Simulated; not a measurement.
# VSF3: a trial structure relaxed, part 2 of 3

Where does this trial cell of VSF3 go when cell and atoms are let free?

DFT PBE, scalar-relativistic, plane waves, PAW. Earlier steps stand in the parts before.

## 4. Full relaxation

The end of the coarse run is made exact in the group found at a tolerance of 0.06 Å and reduced to its primitive cell.

The input, input.yaml:

```yaml
crystal:
  lattice:
    - [4.0501471292, 0.0, 0.0]
    - [0.0, 4.0501471292, 0.0]
    - [0.0, 0.0, 4.0501471292]
  atoms:
    - { symbol: V, position: [0.5, 0.5, 0.5], spin: 1.9 }
    - { symbol: S, position: [0.0, 0.0, 0.0], spin: -1.79 }
    - { symbol: F, position: [0.0, 0.5, 0.5] }
    - { symbol: F, position: [0.5, 0.0, 0.5] }
    - { symbol: F, position: [0.5, 0.5, 0.0] }
basis:
  ecutwfc: 420
kpoints:
  mp_grid: { grid: [10, 10, 10] }
hamiltonian:
  xc: pbe
scf:
  occupations: { method: gaussian, width: 0.1 }
output:
  forces: true
  stress: true
  eigenvalues: true
  populations: true
  write_density: true
  write_potential: true
  elf: true
  volumetric_format: npy
magnetization:
  spin_polarized: true
relax:
  adjacent_minimum: "off"
  f_tol: 0.01
  max_steps: 80
  cell: { stress_tol: 0.05 }
```

The run is started by

```bash
> dft run input.yaml --threads 1 --pin off --max-ram 2048MiB --backend cpu --events-out ev --progress --plain --runs-dir out
```

The program printed:

```text
Warning: RAYON_NUM_THREADS=1 ignored (pool sized by the plan → 1); use --threads N
Engine: dft, aarch64-unknown-linux-gnu
Pseudopotentials: kind: paw
Pseudopotential: V, paw, valence charge 13, recommended cutoff 420 eV (normal), V.paw
Pseudopotential: S, paw, valence charge 6, recommended cutoff 420 eV (normal), S.paw
Pseudopotential: F, paw, valence charge 7, recommended cutoff 420 eV (normal), F.paw
Functional definition: PBE
  parameter kappa = 0.804
  parameter beta = 0.06672455060314922
  exchange = pbe_x(kappa = kappa, mu = beta*pi^2/3)
  correlation = pbe_c(beta = beta)
Crystal: 5 atoms, lattice volume = 66.437 Å³
Basis set: ecut = 420 eV, 1309 PW (Γ), exchange–correlation on 60×60×60 points (8 copies of the dense FFT grid, shifted against one another)
Bands: 27, of which v1, the nominal top of the filled ones, is band 20 counted from 1 (19 counted from 0)
Symmetry: 48 space group operations
Space group: Pm-3m (ITA 221), of the structure as read, at distance tolerance 4.1e-5 Å
Magnetic group: BNS 221.92 (UNI 1594), of the structure as read, at distance tolerance 4.1e-5 Å
k-points: 56 of 1000
Non-local potential: V, projectors of the file, l = 0: 3, l = 1: 2, l = 2: 3, l = 3: 1
Non-local potential: S, projectors of the file, l = 0: 2, l = 1: 2, l = 2: 2
Non-local potential: F, projectors of the file, l = 0: 2, l = 1: 2, l = 2: 1
PAW form: soft (Blöchl's): semilocal exchange-correlation on the pseudo side does not see the compensation charge
PAW one-centre angular grid: V, 590 points (default); XC on 64 Gauss nodes
PAW one-centre angular grid: S, 110 points (default); XC on 64 Gauss nodes
PAW one-centre angular grid: F, 110 points (default); XC on 64 Gauss nodes
Initial density: superposition of atomic densities (chi_scale 0.1, normalization cell, long waves kept (reshape's long-wave potential 0.01 eV rms))
Starting moments: Σ|m| = 3.69 μB on 2 of 5 sites
Initial wavefunctions: pseudopotential atomic-orbital guess
Functional: x = pbe(κ = 0.804, μ = 0.2195149727645171), c = pbe(β = 0.06672455060314922)
SCF iter   1: F=—  HF=-6240.476791 eV  |F-HF|=—  |Δ(HF+E_count)|=         —  Δρ=1.16e-1 (↑1.16e-1 ↓6.22e-2)  dr2=1.90e1  dr2_m=7.52e-1  M=0.058 μB ∫|m|=4.452 μB  β_m=0.30  ethr=3.10e-3  ⟨swp⟩=5.0  Hψ=11715  notcnv=0
Mixer restart at iter 1: flushing history
preconditioner: auto → Kerker (q_TF=auto, 2.507 Å⁻¹)  [metal: Δε(μ)=0.006 eV  Ē_g=10.706 eV  σ=0.100 eV  W_gap=0.03  n_scr=18 (ndim 8)  ℏωp=25.8 eV  f_vac=0.000  D(μ)=4.90/eV (n_scr^D=56)]
spin=Collinear: Kerker preconditioning applied to the charge; magnetization (m = ρ↑ − ρ↓) channel mixes plain (no charge-response kernel on spin).
SCF iter   2: F=—  HF=-6239.085753 eV  |F-HF|=—  |Δ(HF+E_count)|=    1.39e0  Δρ=5.13e-2 (↑5.13e-2 ↓1.93e-2)  dr2=3.12e0  dr2_m=3.26e-1  M=0.000 μB ∫|m|=4.585 μB  β_m=0.38  ethr=3.10e-3  ⟨swp⟩=3.0  Hψ=7146  notcnv=0  defer=191
SCF iter   3: F=—  HF=-6238.763462 eV  |F-HF|=—  |Δ(HF+E_count)|=   3.22e-1  Δρ=1.71e-2 (↑1.71e-2 ↓1.16e-2)  dr2=4.50e-1  dr2_m=4.77e-2  M=-0.000 μB ∫|m|=4.559 μB  β_m=0.59  ethr=3.10e-3  ⟨swp⟩=2.4  Hψ=5067  notcnv=0  defer=188
SCF iter   4: F=—  HF=-6238.687125 eV  |F-HF|=—  |Δ(HF+E_count)|=   7.63e-2  Δρ=9.50e-3 (↑9.50e-3 ↓4.88e-3)  dr2=8.07e-2  dr2_m=8.31e-3  M=-0.000 μB ∫|m|=4.430 μB  β_m=0.79  ethr=1.13e-3  ⟨swp⟩=2.5  Hψ=6198  notcnv=0  defer=189
SCF iter   5: F=—  HF=-6238.755988 eV  |F-HF|=—  |Δ(HF+E_count)|=         —  Δρ=3.43e-3 (↑3.43e-3 ↓1.33e-3)  dr2=2.05e-2  dr2_m=1.23e-3  M=-0.000 μB ∫|m|=4.335 μB  β_m=0.79  ethr=2.02e-4  ⟨swp⟩=2.0  Hψ=6173  notcnv=0  defer=189
Mixer restart at iter 5: flushing history
SCF iter   6: F=—  HF=-6238.756479 eV  |F-HF|=—  |Δ(HF+E_count)|=         —  Δρ=1.29e-3 (↑1.29e-3 ↓8.31e-4)  dr2=3.39e-3  dr2_m=1.87e-4  M=-0.000 μB ∫|m|=4.358 μB  β_m=0.79  ethr=5.14e-5  ⟨swp⟩=2.5  Hψ=5197  notcnv=0  defer=178
Mixer restart at iter 6: flushing history
SCF iter   7: F=—  HF=-6238.755959 eV  |F-HF|=—  |Δ(HF+E_count)|=   5.20e-4  Δρ=7.42e-4 (↑7.42e-4 ↓5.69e-4)  dr2=4.31e-4  dr2_m=1.23e-4  M=-0.000 μB ∫|m|=4.377 μB  β_m=0.90  ethr=8.48e-6  ⟨swp⟩=2.5  Hψ=5752  notcnv=0  defer=176
SCF iter   8: F=—  HF=-6238.756826 eV  |F-HF|=—  |Δ(HF+E_count)|=   8.67e-4  Δρ=7.55e-4 (↑7.55e-4 ↓2.05e-4)  dr2=5.74e-4  dr2_m=9.42e-5  M=-0.000 μB ∫|m|=4.394 μB  β_m=0.95  ethr=1.08e-6  ⟨swp⟩=2.0  Hψ=4805  notcnv=0  defer=176
SCF iter   9: F=—  HF=-6238.757017 eV  |F-HF|=—  |Δ(HF+E_count)|=   1.91e-4  Δρ=3.03e-4 (↑3.03e-4 ↓1.73e-4)  dr2=1.44e-4  dr2_m=5.75e-6  M=-0.000 μB ∫|m|=4.392 μB  β_m=0.90  ethr=1.08e-6  ⟨swp⟩=2.1  Hψ=5211  notcnv=0  defer=176
SCF iter  10: F=—  HF=-6238.757000 eV  |F-HF|=—  |Δ(HF+E_count)|=   1.76e-5  Δρ=7.01e-5 (↑7.01e-5 ↓5.50e-5)  dr2=1.14e-5  dr2_m=2.04e-7  M=-0.000 μB ∫|m|=4.389 μB  β_m=0.95  ethr=3.60e-7  ⟨swp⟩=2.0  Hψ=5205  notcnv=0  defer=176
SCF iter  11: F=—  HF=-6238.755412 eV  |F-HF|=—  |Δ(HF+E_count)|=   1.59e-3  Δρ=6.73e-5 (↑6.73e-5 ↓2.61e-5)  dr2=3.76e-6  dr2_m=5.63e-7  M=-0.000 μB ∫|m|=4.387 μB  β_m=0.85  ethr=2.86e-8  ⟨swp⟩=2.0  Hψ=5292  notcnv=0  defer=176
SCF iter  12: F=—  HF=-6238.755413 eV  |F-HF|=—  |Δ(HF+E_count)|=   7.30e-7  Δρ=1.97e-5 (↑1.97e-5 ↓1.30e-5)  dr2=3.60e-7  dr2_m=4.76e-8  M=-0.000 μB ∫|m|=4.388 μB  β_m=0.92  ethr=9.39e-9  ⟨swp⟩=2.0  Hψ=5167  notcnv=0  defer=176
SCF iter  13: F=—  HF=-6238.755413 eV  |F-HF|=—  |Δ(HF+E_count)|=   4.68e-7  Δρ=6.63e-6 (↑6.63e-6 ↓4.84e-6)  dr2=5.96e-8  dr2_m=4.95e-9  M=-0.000 μB ∫|m|=4.388 μB  β_m=0.94  ethr=9.01e-10  ⟨swp⟩=2.0  Hψ=5093  notcnv=0  defer=176
SCF iter  14: F=-6238.755413 eV  HF=-6238.755413 eV  |F-HF|=7.11e-8  |Δ(HF+E_count)|=   1.04e-8  Δρ=8.47e-6 (↑8.47e-6 ↓9.20e-7)  dr2=8.49e-8  dr2_m=1.03e-8  M=-0.000 μB ∫|m|=4.388 μB  ethr=1.49e-10  ⟨swp⟩=9.8  Hψ=18065  notcnv=0
SCF 1 converged in 14 iterations: F = -6238.755413 eV  dr2 = 8.49e-8
relax step   1: F+E_penalty+E_count = -6238.75541339 eV  Δ(F+E_penalty+E_count) = +0.000e0 eV  max|allowed force component| = 1.970e-28 eV/Å  Δτ_max = 0.0000 Å  P = +0.210 GPa  Ω = 66.437 Å³  (14 SCF iters, dr2 threshold 1.00e-7 eV, accepted)
[... 14 lines left out ...]
relax step   2: F+E_penalty+E_count = -6238.75516107 eV  Δ(F+E_penalty+E_count) = +2.523e-4 eV  max|allowed force component| = 3.797e-29 eV/Å  Δτ_max = 0.0000 Å  P = +0.068 GPa  Ω = 66.533 Å³  energy of the carried Pulay correction = -3.357e-4 eV  (7 SCF iters, dr2 threshold 1.10e-7 eV, accepted)
[... 11 lines left out ...]
relax step   3: F+E_penalty+E_count = -6238.75500950 eV  Δ(F+E_penalty+E_count) = +1.516e-4 eV  max|allowed force component| = 9.203e-30 eV/Å  Δτ_max = 0.0000 Å  P = -0.000 GPa  Ω = 66.579 Å³  energy of the carried Pulay correction = -4.971e-4 eV  (7 SCF iters, dr2 threshold 1.16e-8 eV, accepted)
[... 12 lines left out ...]
relax step   4: F+E_penalty+E_count = -6238.75557280 eV  Δ(F+E_penalty+E_count) = -5.633e-4 eV  max|allowed force component| = 2.593e-29 eV/Å  Δτ_max = 0.0000 Å  P = +0.016 GPa  Ω = 66.579 Å³  stress off target by 1.57e-2 GPa  SCF on the basis re-selected at this cell (its energy is not comparable with the rows above)  (9 SCF iters)
basis re-selected at this cell: Δ(F+E_penalty+E_count) = -5.633e-4 eV, ΔP = +0.016 GPa vs the last step (what re-selecting the basis moved, of the pressure what is left beyond the Pulay correction that the steps carried, after the strain that the cell walked since its last selection, with what the two solves' SCF thresholds leave and, on support functions, any second-order correction that the steps lacked; it is no measure of the basis error at this ecutwfc). This SCF's stress stands 1.57e-2 GPa from its target on what of the cell is left free (relax.cell.stress_tol is 5.00e-2 GPa) and its largest allowed force component is 2.59e-29 eV/Å (relax.f_tol is 1.00e-2 eV/Å): within both
SCF converged after 9 iterations
Magnetization: -0.0000 μB (20.0000 up, 20.0000 down)
Absolute magnetization: 4.3888 μB (∫|ρ↑−ρ↓|, with the PAW one-centre terms)
Spin contamination: 2.0631 ħ² per cell (⟨S²⟩ above its minimum at these occupations)
Per-site moments (μB) at R_I (Å): [(1.7261215610467742, 0.8359380489638363), (-1.6360747101370603, 1.182194926148362), (-0.07627843917620826, 0.8359380489638363), (-0.0762784391762077, 0.8359380489638363), (-0.07627843917620794, 0.8359380489638363)]
Free energy (F): -6238.755573 eV
Harris-Foulkes:  -6238.755573 eV  (|F-HF|=1.82e-12)
Internal energy: -6238.735842 eV  (E = F + TS)
E sigma→0 (E₀):  -6238.745708 eV
Entropy (-TS):   -0.019730 eV (-3.946 meV/atom)
Fermi energy:    6.429231 eV
--- Per-component energies (eV) ---
  E_band       = -374.861988
  E_kinetic    = 1052.257966
  E_local      = -3452.010011  (includes V_loc(G=0)·N_el)
  E_nonlocal   = 205.701760
  E_hartree    = 1385.663587
  E_xc         = -461.849409
  E_vxc        = -552.689429  (∫ρ·V_xc dr)
  E_paw        = -2314.085619  (= ΣΔE_a)
  E_vpaw       = -399.455873  (= ΣTr[D̂ρ^β])
  E_aug_tail   = 0.006451  (compensation charges beyond the density's cutoff)
  E_ewald      = -2654.420567
  E_smearing   = -0.019730  (= −TS)
  E_closure    = 0.000000  (closes the sum)
  Σ components = -6238.755573   (vs F -6238.755573, Δ=0.00e0)
--- Forces (eV/Å), atoms counted from 1 ---
  atom   1  V     -0.00000000     0.00000000    -0.00000000
  atom   2  S     -0.00000000     0.00000000     0.00000000
  atom   3  F      0.00000000     0.00000000    -0.00000000
  atom   4  F      0.00000000     0.00000000     0.00000000
  atom   5  F     -0.00000000     0.00000000    -0.00000000
  max |Σ_I F_I| component: 2.89e-29 eV/Å
--- Stress (GPa, compression-positive) ---
        0.015712       0.000000       0.000000
        0.000000       0.015712       0.000000
       -0.000000       0.000000       0.015712
  P = ⅓ Tr σ = 0.0157 GPa (0.157 kbar)
--- Band table (eV; the first three rows and the last of 112) ---
  k-point 0 ↑: bands = ["-59.4463", "-33.2609", "-33.2609", "-33.2609", "-17.6369", "-17.1674", "-17.1674", "-4.0867", "0.0867", "0.0867", "0.0867", "1.8249", "1.8249", "1.8249", "1.9669", "1.9669", "1.9669", "5.5034", "5.5034", "5.5034", "7.2114", "7.2114", "7.2759", "7.2759", "7.2759", "12.3291", "15.0905"]
[... 3 lines left out ...]
--- Relaxed structure (3 steps of the walk, 3 accepted, 1 SCFs on fresh bases) ---
  F+E_penalty+E_count = -6238.75557280 eV   max|allowed force component| = 2.593e-29 eV/Å   (the final SCF, on the basis selected at the relaxed cell)
  cell:  # Å, volume = 66.5795 Å³
    - [4.053032964673146, -2.2067947279437077e-35, 8.024708101613482e-36]
    - [1.0030885127016853e-35, 4.053032964673146, 0.0]
    - [-8.024708101613482e-36, 0.0, 4.053032964673146]
  atoms:
    - { symbol: V, position: [0.5, 0.5, 0.5] }
    - { symbol: S, position: [-6.013359098269616e-35, -9.906687146510758e-37, 7.826282846083738e-36] }
    - { symbol: F, position: [3.76454111601317e-36, 0.5, 0.5] }
    - { symbol: F, position: [0.5, -9.90668714676142e-36, 0.5] }
    - { symbol: F, position: [0.5, 0.5, -1.585069943496214e-36] }
--- Löwdin populations: 5 sites ---
  site symbol       q [e]    m [muB]
     0      V     11.5517     2.1964
     1      S      5.8887    -2.0067
     2      F      7.4865    -0.0685
     3      F      7.4865    -0.0685
     4      F      7.4865    -0.0685
  spilling = 0.002507 (of n_electrons = 40.000000)
```

It took 53 s on 1 thread of Arm Neoverse V2, shared host; peak memory 0.46 GiB.

Step by step:

| step | energy from step 1 (eV/cell) | largest force component (eV/Å) | pressure (GPa) | volume (Å³) |
| --- | --- | --- | --- | --- |
| 1 | 0.0000 | 0.0000 | 0.21 | 66.44 |
| 2 | 0.0003 | 0.0000 | 0.07 | 66.53 |
| 3 | 0.0004 | 0.0000 | 0.00 | 66.58 |
| 4 | -0.0002 | 0.0000 | 0.02 | 66.58 |

Step 1 is the start. Step 4 repeats the geometry before it on a plane-wave basis chosen anew for that cell, so its energy need not be comparable with the rows above.

|  | before | after | change |
| --- | --- | --- | --- |
| a (Å) | 4.050 | 4.053 | +0.1 % |
| b (Å) | 4.050 | 4.053 | +0.1 % |
| c (Å) | 4.050 | 4.053 | +0.1 % |
| volume (Å³/atom) | 13.29 | 13.32 | +0.2 % |
| shortest distance (Å) | 2.025 | 2.027 | +0.1 % |
| space group (0.01 Å) | Pm-3m | Pm-3m | same |

Forces and stress were held to the start's 48 operations: a distortion of lower symmetry was not tested.

By site:

```tsv
atom	moment in the atom's sphere (μB)	Löwdin electrons
V1	1.73	11.55
S2	-1.64	5.89
F3	-0.08	7.49
F4	-0.08	7.49
F5	-0.08	7.49
```

Density in a lattice plane of the grid's cell (edges 4.05 and 4.05 Å, at 0.500 of the third edge), which holds V and F.

Values in e/Å³, 12 rows by 12 columns:
```
 0.03  0.03  0.05  0.18  0.81  3.95  6.77  3.95  0.81  0.18  0.05  0.03
 0.06  0.05  0.05  0.11  0.34  0.99  1.50  0.99  0.34  0.11  0.05  0.05
 0.23  0.18  0.11  0.10  0.19  0.38  0.49  0.38  0.19  0.10  0.11  0.18
 1.24  0.81  0.34  0.19  0.38  1.28  1.86  1.28  0.38  0.19  0.34  0.81
 7.58  3.95  0.99  0.38  1.28  6.31  9.70  6.31  1.28  0.38  0.99  3.95
12.90  6.77  1.50  0.49  1.86  9.70 15.03  9.70  1.86  0.49  1.50  6.77
 7.58  3.95  0.99  0.38  1.28  6.31  9.70  6.31  1.28  0.38  0.99  3.95
 1.24  0.81  0.34  0.19  0.38  1.28  1.86  1.28  0.38  0.19  0.34  0.81
 0.23  0.18  0.11  0.10  0.19  0.38  0.49  0.38  0.19  0.10  0.11  0.18
 0.06  0.05  0.05  0.11  0.34  0.99  1.50  0.99  0.34  0.11  0.05  0.05
 0.03  0.03  0.05  0.18  0.81  3.95  6.77  3.95  0.81  0.18  0.05  0.03
 0.03  0.03  0.06  0.23  1.24  7.58 12.90  7.58  1.24  0.23  0.06  0.03
```
Columns run along the first of these edges and rows up along the second, over one cell in 12 and 12 even steps from the bottom left corner. Atoms in the plane (fractional): V at (0.50, 0.50), F at (0.00, 0.50), F at (0.50, 1.00).

ELF in the same plane.

Ten even steps from '0' (0.02) to '9' (0.82):
```
000001479998789997410000
000000368999999986300000
000000136899999863100000
110000012456665421000001
443210000111111100001234
887531001122222110013578
999852002456665420025899
999974114788888741147999
789985114899899841158998
578985114898889841158987
789985114899899841158998
999974114788888741147999
999852002456665420025899
887531001122222110013578
443210000111111100001234
110000012456665421000001
000000136899999863100000
000000368999999986300000
000001479998789997410000
000001479986568997410000
```
Columns run along the first of these edges and rows up along the second, over one cell in 24 and 20 even steps from the bottom left corner. Atoms in the plane (fractional): V at (0.50, 0.50), F at (0.00, 0.50), F at (0.50, 1.00).

Both are smooth fields of the valence electrons: close to the nuclei they are not physical.

Spin density (up less down) in a lattice plane of the grid's cell (edges 4.05 and 4.05 Å, at 0.500 of the third edge), which holds V and F.

Values in e/Å³, 12 rows by 12 columns:
```
 0.00  0.00  0.00  0.00 -0.01 -0.05 -0.10 -0.05 -0.01  0.00  0.00  0.00
 0.00  0.00  0.00  0.00  0.01  0.00 -0.01  0.00  0.01  0.00  0.00  0.00
 0.00  0.00  0.00  0.02  0.04  0.04  0.01  0.04  0.04  0.02  0.00  0.00
-0.01 -0.01  0.01  0.04  0.14  0.22  0.07  0.22  0.14  0.04  0.01 -0.01
-0.12 -0.05  0.00  0.04  0.22  1.07  1.43  1.07  0.22  0.04  0.00 -0.05
-0.20 -0.10 -0.01  0.01  0.07  1.43  2.52  1.43  0.07  0.01 -0.01 -0.10
-0.12 -0.05  0.00  0.04  0.22  1.07  1.43  1.07  0.22  0.04  0.00 -0.05
-0.01 -0.01  0.01  0.04  0.14  0.22  0.07  0.22  0.14  0.04  0.01 -0.01
 0.00  0.00  0.00  0.02  0.04  0.04  0.01  0.04  0.04  0.02  0.00  0.00
 0.00  0.00  0.00  0.00  0.01  0.00 -0.01  0.00  0.01  0.00  0.00  0.00
 0.00  0.00  0.00  0.00 -0.01 -0.05 -0.10 -0.05 -0.01  0.00  0.00  0.00
 0.00  0.00  0.00  0.00 -0.01 -0.12 -0.20 -0.12 -0.01  0.00  0.00  0.00
```
Columns run along the first of these edges and rows up along the second, over one cell in 12 and 12 even steps from the bottom left corner. Atoms in the plane (fractional): V at (0.50, 0.50), F at (0.00, 0.50), F at (0.50, 1.00).

Outside the cores ELF peaks at 0.88 in the shell around S, 0.8 Å from S; 0.82 in the shell around F, 0.5 Å from F.

(Continued in part 3 of 3.)
